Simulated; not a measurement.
**GaHCl2 (singlet): one geometry, many settings at distance Cl1–Ga2 = 2.129 Å**

Aim: run GaHCl2 (singlet) at one geometry under a spread of methods and options, and see what each costs and gives.

Program: an electronic-structure code, Gaussian basis. Level of theory: the settings change from run to run. These are calculated values, not measurements.

47 further runs of the same task are left out: 12 for a known fault of the program, 3 for a mislabelled method, 29 that didn't finish, 3 set aside as unsound or not needed.

### Step 1. The geometry

The geometry derives from a PBE0/def2-TZVP stationary point (not a proven minimum). One bond is set to the value named and the two fragments are kept rigid. No spin-orbit coupling is included. The filled d shell of Ga may be among the frozen orbitals whatever the setting's name suggests; the logs give the count.

4 atoms, charge 0, spin multiplicity 1.

Atoms are counted from 1 here; the program's logs count them from 0.

Bond lengths: Cl1–Ga2 2.129 Å, Ga2–Cl3 2.129 Å, Ga2–H4 1.545 Å. Angles: Cl1–Ga2–Cl3 115.3°, Cl1–Ga2–H4 122.3°, Cl3–Ga2–H4 122.3°.

### Step 2. MP2 on UHF/STO-3G

The input, in.yaml:

```yaml
crystal:
  periodic: [false, false, false]
  atoms:
    - {symbol: Cl, position_ang: [0.000000, -0.579616, 1.798512]}
    - {symbol: Ga, position_ang: [0.000000, 0.559032, 0.000000]}
    - {symbol: Cl, position_ang: [0.000000, -0.579616, -1.798512]}
    - {symbol: H, position_ang: [0.000000, 2.104198, 0.000000]}
basis:
  gaussian: {orbitals: STO-3G, point_charges: [{charge: 1.00, position_ang: [3.473, -0.715, -0.827]}]}
magnetization: {spin_polarized: true, initial_magnetization: 0}
correlation: {method: mp2, electrons: all}
scf: {lower_state_search: off}
output: {forces: true}
```

Started as:

```bash
$ dft run in.yaml --threads 1 --pin off --events-out ev --progress --plain --max-ram 2393MiB
```

Standard output:

```text
Functional definition: HF
  name "HF"
  cite "Fock, Z. Phys. 61, 126 (1930) doi:10.1007/BF01340294"
  parent pbe
  exchange = exact_x
  correlation = 0
these checks for a lower state are left out or cut short: starts, cluster_reference, orbital_swaps, neighbouring_geometries, increment
388 factors; integrals over basis functions are off by at most 5.3e-5 eV
mean field evaluation 1: about -76482.4537 eV, gradient 1.1e1 eV
mean field evaluation 2: about -76482.4680 eV, gradient 1.1e1 eV
mean field evaluation 4: about -76484.1345 eV, gradient 8.5e-1 eV
mean field evaluation 8: about -76484.1497 eV, gradient 6.2e-3 eV
mean field -76484.14970662 eV, -2810.7406588996 hartree, gradient 4.6e-6 eV, S^2 0.000000; 0 other end points of the search recorded, 0 dependent functions left out
reference -76484.14970662 eV, -2810.7406588996 hartree; 33, 33 occupied and 4, 4 virtual orbitals, 388 factors
second order -1.44502796 eV of doubles, -0.00000000 eV of singles
the calculation of the forces begins
Total energy: -76485.59473458 eV, -2810.7937626978 hartree
Atom 0 at     0.000000    -0.579616     1.798512 Å, force     0.077960     0.814803    -1.642728 eV/Å
Atom 1 at     0.000000     0.559032     0.000000 Å, force    -0.403942     1.294577     0.263425 eV/Å
Atom 2 at     0.000000    -0.579616    -1.798512 Å, force     0.270574     0.731695     1.512534 eV/Å
Atom 3 at     0.000000     2.104198     0.000000 Å, force    -0.040860    -2.673312    -0.010562 eV/Å
Dipole moment:    -0.139650     0.446555     0.066178 e Å
Checks for a lower state left out: starts, cluster_reference, orbital_swaps, neighbouring_geometries, increment
```

It took 4.7 s on 1 thread of Intel Xeon at 2.50GHz, shared host.

From the report: ⟨S²⟩ of the determinant 0.000 (pure singlet: 0.00).

### Step 3. CCSD/cc-pVDZ

The input, in.yaml:

```yaml
crystal:
  periodic: [false, false, false]
  atoms:
    - {symbol: Cl, position_ang: [0.000000, -0.579616, 1.798512]}
    - {symbol: Ga, position_ang: [0.000000, 0.559032, 0.000000]}
    - {symbol: Cl, position_ang: [0.000000, -0.579616, -1.798512]}
    - {symbol: H, position_ang: [0.000000, 2.104198, 0.000000]}
basis:
  gaussian: {orbitals: cc-pVDZ}
magnetization: {spin_polarized: true, initial_magnetization: 0}
hamiltonian: {xc: {name: PBE0}}
correlation: {method: ccsd, electrons: valence}
```

Launched as before.

Standard output, cut to the lines that bear on the results:

```text
Functional definition: PBE0
  name "PBE0"
  cite "Adamo & Barone, J. Chem. Phys. 110, 6158 (1999) doi:10.1063/1.478522"
  cite "Perdew, Burke & Ernzerhof, Phys. Rev. Lett. 77, 3865 (1996) doi:10.1103/PhysRevLett.77.3865"
  parent pbe
[...]
758 factors; integrals over basis functions are off by at most 8.9e-4 eV
[...]
mean field -77426.71063426 eV, -2845.3791340997 hartree, gradient 5.1e-6 eV, S^2 0.000000; 0 other end points of the search recorded, 0 dependent functions left out
19 core orbitals not correlated: weight in the atoms' cores, before any rotation towards them, 1.000 or more for the frozen orbitals, at most 0.000 for the correlated occupied ones
reference -77359.31641618 eV, -2842.9024422665 hartree; 14, 14 occupied and 35, 35 virtual orbitals, 758 factors
second order -9.78731893 eV of doubles, -0.36282306 eV of singles
cycle   1  -10.42879296 eV  change   -2.9e-1 eV  update   7.0e-2
[...]
cycle   8  -10.68994985 eV  change   -6.8e-6 eV  update   1.6e-5
Total energy: -77370.00636602 eV, -2843.2952906774 hartree
```

Wall time 15 s (1 thread of Intel Xeon at 2.50GHz, shared host).

From the report: ⟨S²⟩ of the determinant 0.000 (pure singlet: 0.00); correlation -10.6899 eV; T1 0.012; largest double amplitude 0.03. The orbitals are Kohn-Sham ones, so correlation energy and T1 don't compare with those on Hartree-Fock orbitals.

### Step 4. CISD/def2-mTZVP

in.yaml, as its differences from that of step 3:

```diff
@@ -8,5 +8,3 @@
 basis:
-  gaussian: {orbitals: cc-pVDZ}
-magnetization: {spin_polarized: true, initial_magnetization: 0}
-hamiltonian: {xc: {name: PBE0}}
-correlation: {method: ccsd, electrons: valence}
+  gaussian: {orbitals: def2-mTZVP}
+correlation: {active_space: {ras: {orbitals: [9, 0, 50], electrons: 18, max_holes: 2, max_particles: 2}, fixed_orbitals: true}}
```

Same command.

Standard output:

```text
Functional definition: HF
  name "HF"
  cite "Fock, Z. Phys. 61, 126 (1930) doi:10.1007/BF01340294"
  parent pbe
  exchange = exact_x
  correlation = 0
736 factors; integrals over basis functions are off by at most 7.2e-4 eV
mean field evaluation 1: about -77359.6644 eV, gradient 1.9e1 eV
mean field evaluation 2: about -77359.7152 eV, gradient 1.9e1 eV
mean field evaluation 4: about -77360.9105 eV, gradient 2.4e0 eV
mean field evaluation 8: about -77360.9278 eV, gradient 1.1e-4 eV
mean field -77360.92776313 eV, -2842.9616581747 hartree, gradient 2.2e-6 eV, S^2 0.000000; 0 other end points of the search recorded, 0 dependent functions left out
reference -77360.92776313 eV, -2842.9616581747 hartree; 33, 33 occupied and 50, 50 virtual orbitals, 736 factors
state -77369.72385251 eV, -2843.2849084975 hartree
Total energy: -77369.72385251 eV, -2843.2849084975 hartree
```

Run time: 18 s. Hardware: 1 thread of Intel Xeon at 2.50GHz, shared host.

From the report: 76,171 determinants.

### Step 5. MP2 on UHF/cc-pVDZ

in.yaml, as its differences from that of step 4:

```diff
@@ -8,3 +8,4 @@
 basis:
-  gaussian: {orbitals: def2-mTZVP}
-correlation: {active_space: {ras: {orbitals: [9, 0, 50], electrons: 18, max_holes: 2, max_particles: 2}, fixed_orbitals: true}}
+  gaussian: {orbitals: cc-pVDZ, point_charges: [{charge: -0.50, position_ang: [3.911, -0.781, -0.004]}]}
+magnetization: {spin_polarized: true, initial_magnetization: 0}
+correlation: {method: mp2, electrons: valence}
```

Launched as before.

Standard output:

```text
Functional definition: HF
  name "HF"
  cite "Fock, Z. Phys. 61, 126 (1930) doi:10.1007/BF01340294"
  parent pbe
  exchange = exact_x
  correlation = 0
758 factors; integrals over basis functions are off by at most 8.9e-4 eV
mean field evaluation 1: about -77358.7961 eV, gradient 1.2e1 eV
mean field evaluation 2: about -77358.8051 eV, gradient 1.2e1 eV
mean field evaluation 4: about -77359.9544 eV, gradient 8.3e-1 eV
mean field evaluation 8: about -77359.9638 eV, gradient 2.7e-4 eV
mean field -77359.96381308 eV, -2842.9262336637 hartree, gradient 1.2e-6 eV, S^2 0.000000; 0 other end points of the search recorded, 0 dependent functions left out
19 core orbitals not correlated: weight in the atoms' cores, before any rotation towards them, 1.000 or more for the frozen orbitals, at most 0.000 for the correlated occupied ones
reference -77359.96381308 eV, -2842.9262336637 hartree; 14, 14 occupied and 35, 35 virtual orbitals, 758 factors
second order -9.38867705 eV of doubles, -0.00000000 eV of singles
Total energy: -77369.35249012 eV, -2843.2712611814 hartree
```

Run time: 5.5 s. Hardware: 1 thread of Intel Xeon at 2.50GHz, shared host.

From the report: ⟨S²⟩ of the determinant 0.000 (pure singlet: 0.00).

### Step 6. HF/def2-SVP

The input, in.yaml:

```yaml
crystal:
  periodic: [false, false, false]
  atoms:
    - {symbol: Cl, position_ang: [0.000000, -0.579616, 1.798512]}
    - {symbol: Ga, position_ang: [0.000000, 0.559032, 0.000000]}
    - {symbol: Cl, position_ang: [0.000000, -0.579616, -1.798512]}
    - {symbol: H, position_ang: [0.000000, 2.104198, 0.000000]}
basis:
  gaussian: {orbitals: def2-SVP}
magnetization: {spin_polarized: false}
hamiltonian: {xc: hf}
accuracy: high
output: {orbitals: {seedname: orbitals}}
```

Same command.

Standard output:

```text
Functional definition: HF
  name "HF"
  cite "Fock, Z. Phys. 61, 126 (1930) doi:10.1007/BF01340294"
  parent pbe
  exchange = exact_x
  correlation = 0
1347 factors; integrals over basis functions are off by at most 4.3e-9 eV
mean field evaluation 1: about -77344.7622 eV, gradient 1.8e1 eV
mean field evaluation 2: about -77344.7876 eV, gradient 1.8e1 eV
mean field evaluation 4: about -77345.9028 eV, gradient 2.0e0 eV
mean field evaluation 8: about -77345.9151 eV, gradient 4.1e-5 eV
mean field -77345.91514686 eV, -2842.4099547028 hartree, gradient 3.0e-8 eV, S^2 0.000000; 0 other end points of the search recorded, 0 dependent functions left out
reference -77345.91514686 eV, -2842.4099547028 hartree; 33, 33 occupied and 40, 40 virtual orbitals, 1347 factors
Total energy: -77345.91514686 eV, -2842.4099547028 hartree
```

Run time: 6 s. Hardware: 1 thread of Intel Xeon at 2.50GHz, shared host.

### Step 7. CASSCF(2,3)/STO-3G

in.yaml, as its differences from that of step 6:

```diff
@@ -8,6 +8,4 @@
 basis:
-  gaussian: {orbitals: def2-SVP}
-magnetization: {spin_polarized: false}
-hamiltonian: {xc: hf}
-accuracy: high
-output: {orbitals: {seedname: orbitals}}
+  gaussian: {orbitals: STO-3G}
+hamiltonian: {pseudopotentials: {relativity: scalar}}
+correlation: {active_space: {window: {electrons: 2, orbitals: 3}, states: [{multiplicity: 1, weights: [1, 0.5]}]}}
```

Same command.

Standard output:

```text
Functional definition: HF
  name "HF"
  cite "Fock, Z. Phys. 61, 126 (1930) doi:10.1007/BF01340294"
  parent pbe
  exchange = exact_x
  correlation = 0
575 factors; integrals over basis functions are off by at most 3.3e-8 eV
mean field evaluation 1: about -76941.6729 eV, gradient 1.6e1 eV
mean field evaluation 2: about -76941.6881 eV, gradient 1.6e1 eV
mean field evaluation 4: about -76943.3177 eV, gradient 1.1e0 eV
mean field evaluation 8: about -76943.3305 eV, gradient 6.3e-3 eV
mean field -76943.33052485 eV, -2827.6152427257 hartree, gradient 3.3e-6 eV, S^2 0.000000; 0 other end points of the search recorded, 0 dependent functions left out
reference -76943.33052485 eV, -2827.6152427257 hartree; 33, 33 occupied and 4, 4 virtual orbitals, 575 factors
state -76943.66954213 eV, -2827.6277013810 hartree
state -76943.06517705 eV, -2827.6054913738 hartree
Total energy: -76943.46808711 eV, -2827.6202980453 hartree
Relativity: scalar
```

Run time: 5.5 s. Hardware: 1 thread of Intel Xeon at 2.50GHz, shared host.

From the report: 9 determinants; active occupations (of the averaged states) 1.27, 0.67, 0.06.

### Step 8. MP2 on RHF/cc-pVDZ

The input, in.yaml:

```yaml
crystal:
  periodic: [false, false, false]
  atoms:
    - {symbol: Cl, position_ang: [0.000000, -0.579616, 1.798512]}
    - {symbol: Ga, position_ang: [0.000000, 0.559032, 0.000000]}
    - {symbol: Cl, position_ang: [0.000000, -0.579616, -1.798512]}
    - {symbol: H, position_ang: [0.000000, 2.104198, 0.000000]}
basis:
  gaussian: {orbitals: cc-pVDZ, fitting: {mean_field: def2-universal-jkfit}}
magnetization: {spin_polarized: false}
correlation: {method: mp2, electrons: valence}
```

Launched as before.

Standard output:

```text
Functional definition: HF
  name "HF"
  cite "Fock, Z. Phys. 61, 126 (1930) doi:10.1007/BF01340294"
  parent pbe
  exchange = exact_x
  correlation = 0
540 factors; integrals over basis functions are off by at most 3.7e-1 eV
mean field evaluation 1: about -77358.6934 eV, gradient 1.7e1 eV
mean field evaluation 2: about -77359.6670 eV, gradient 7.4e0 eV
mean field evaluation 4: about -77359.8341 eV, gradient 1.8e-1 eV
mean field -77359.83433566 eV, -2842.9214754563 hartree, gradient 1.4e-6 eV, S^2 0.000000; 0 other end points of the search recorded, 0 dependent functions left out
19 core orbitals not correlated: weight in the atoms' cores, before any rotation towards them, 1.000 or more for the frozen orbitals, at most 0.000 for the correlated occupied ones
reference -77359.83433566 eV, -2842.9214754563 hartree; 14, 14 occupied and 35, 35 virtual orbitals, 540 factors
second order -9.39846780 eV of doubles, -0.00000000 eV of singles
Total energy: -77369.23280346 eV, -2843.2668627775 hartree
```

It took 2.7 s on 1 thread of Intel Xeon at 2.50GHz, shared host.

### Step 9. HF/cc-pVDZ

in.yaml, as its differences from that of step 8:

```diff
@@ -8,4 +8,6 @@
 basis:
-  gaussian: {orbitals: cc-pVDZ, fitting: {mean_field: def2-universal-jkfit}}
-magnetization: {spin_polarized: false}
-correlation: {method: mp2, electrons: valence}
+  gaussian: {orbitals: cc-pVDZ}
+magnetization: {spin_polarized: true, initial_magnetization: 0}
+hamiltonian: {xc: hf}
+accuracy: high
+output: {orbitals: {seedname: orbitals}}
```

The command is unchanged.

Standard output:

```text
Functional definition: HF
  name "HF"
  cite "Fock, Z. Phys. 61, 126 (1930) doi:10.1007/BF01340294"
  parent pbe
  exchange = exact_x
  correlation = 0
1473 factors; integrals over basis functions are off by at most 4.5e-9 eV
mean field evaluation 1: about -77358.6809 eV, gradient 1.2e1 eV
mean field evaluation 2: about -77358.6928 eV, gradient 1.2e1 eV
mean field evaluation 4: about -77359.8291 eV, gradient 8.4e-1 eV
mean field evaluation 8: about -77359.8383 eV, gradient 2.5e-4 eV
mean field -77359.83826803 eV, -2842.9216199684 hartree, gradient 2.4e-8 eV, S^2 0.000000; 0 other end points of the search recorded, 0 dependent functions left out
reference -77359.83826803 eV, -2842.9216199684 hartree; 33, 33 occupied and 35, 35 virtual orbitals, 1473 factors
Total energy: -77359.83826803 eV, -2842.9216199684 hartree
```

Wall time 11 s (1 thread of Intel Xeon at 2.50GHz, shared host).

From the report: ⟨S²⟩ of the determinant 0.000 (pure singlet: 0.00).

### Step 10. NEVPT2(8,7)/STO-3G

in.yaml, as its differences from that of step 9:

```diff
@@ -8,6 +8,3 @@
 basis:
-  gaussian: {orbitals: cc-pVDZ}
-magnetization: {spin_polarized: true, initial_magnetization: 0}
-hamiltonian: {xc: hf}
-accuracy: high
-output: {orbitals: {seedname: orbitals}}
+  gaussian: {orbitals: STO-3G}
+correlation: {method: sc_nevpt2, electrons: all, active_space: {window: {electrons: 8, orbitals: 7}}}
```

Same command.

Standard output, cut to the lines that bear on the results:

```text
Functional definition: HF
  name "HF"
  cite "Fock, Z. Phys. 61, 126 (1930) doi:10.1007/BF01340294"
  parent pbe
[...]
388 factors; integrals over basis functions are off by at most 5.3e-5 eV
[...]
mean field -76484.41163064 eV, -2810.7502844300 hartree, gradient 3.4e-6 eV, S^2 0.000000; 0 other end points of the search recorded, 0 dependent functions left out
reference -76484.41163064 eV, -2810.7502844300 hartree; 33, 33 occupied and 4, 4 virtual orbitals, 388 factors
state -76485.19836577 eV, -2810.7791964125 hartree
state -76485.19836577 eV, -2810.7791964125 hartree; corrected -76485.96988163 eV, -2810.8075490975 hartree
state -76485.01944368 eV, -2810.7726211469 hartree
state -76485.01944368 eV, -2810.7726211469 hartree; corrected -76485.89006956 eV, -2810.8046160579 hartree
state -76485.19836577 eV, -2810.7791964125 hartree; corrected -76485.96988163 eV, -2810.8075490975 hartree
state -76485.16701261 eV, -2810.7780442053 hartree
state -76485.16701261 eV, -2810.7780442053 hartree; corrected -76486.00059000 eV, -2810.8086776093 hartree
state -76485.16701261 eV, -2810.7780442053 hartree; corrected -76486.00059000 eV, -2810.8086776093 hartree
WARN: the results are in doubt because another end's mean lies 0.031 eV lower, and its corrected mean 0.031 eV higher
Total energy: -76486.00059000 eV, -2810.8086776093 hartree
In doubt: another end's mean lies 0.031 eV lower, and its corrected mean 0.031 eV higher
```

Wall time 38 s (1 thread of Intel Xeon at 2.50GHz, shared host).

From the report: 1,225 determinants; active occupations 2.00, 1.99, 1.99, 1.97, 0.03, 0.01, 0.01. The program marks this result as in doubt; its last lines say why.

### Step 11. The runs in one table

Where basis and cores are those of an earlier RCCSDT(Q)/cc-pVDZ run (-77369.8296 eV), and the state is the same kind, the miss against it is given. † marks a result that the program doubts.

| level | correlated | functions | energy (eV) | from RCCSDT(Q) (meV) | time |
| --- | --- | --- | --- | --- | --- |
| MP2 on UHF/STO-3G (beside a point charge) | all | 37 | -76485.5947 |  | 4.7 s |
| CCSD/cc-pVDZ (on PBE0 orbitals) | valence | 68 | -77370.0064 |  | 15 s |
| CISD/def2-mTZVP | outside noble gas | 83 | -77369.7239 |  | 18 s |
| MP2 on UHF/cc-pVDZ (beside a point charge) | valence | 68 | -77369.3525 |  | 5.5 s |
| HF/def2-SVP |  | 73 | -77345.9151 |  | 6 s |
| CASSCF(2,3)/STO-3G (mean of several states, relativity set) |  | 37 | -76943.4681 |  | 5.5 s |
| MP2 on RHF/cc-pVDZ | valence | 68 | -77369.2328 |  | 2.7 s |
| HF/cc-pVDZ |  | 68 | -77359.8383 | 9991.3 | 11 s |
| NEVPT2(8,7)/STO-3G † | all | 37 | -76486.0006 |  | 38 s |

### Step 12. Outcome

| quantity | value |
| --- | --- |
| runs | 9 |
| quickest | MP2 on RHF/cc-pVDZ, 2.7 s |
| slowest | NEVPT2(8,7)/STO-3G †, 38 s |

What this shows: Total energies in different bases, with other cores or another treatment of relativity can't be set against each other. NEVPT2(8,7)/STO-3G † took 14 times as long as MP2 on RHF/cc-pVDZ; the jobs differ in more than the method. Hartree-Fock, CASSCF and CASCI lack dynamic correlation by design.
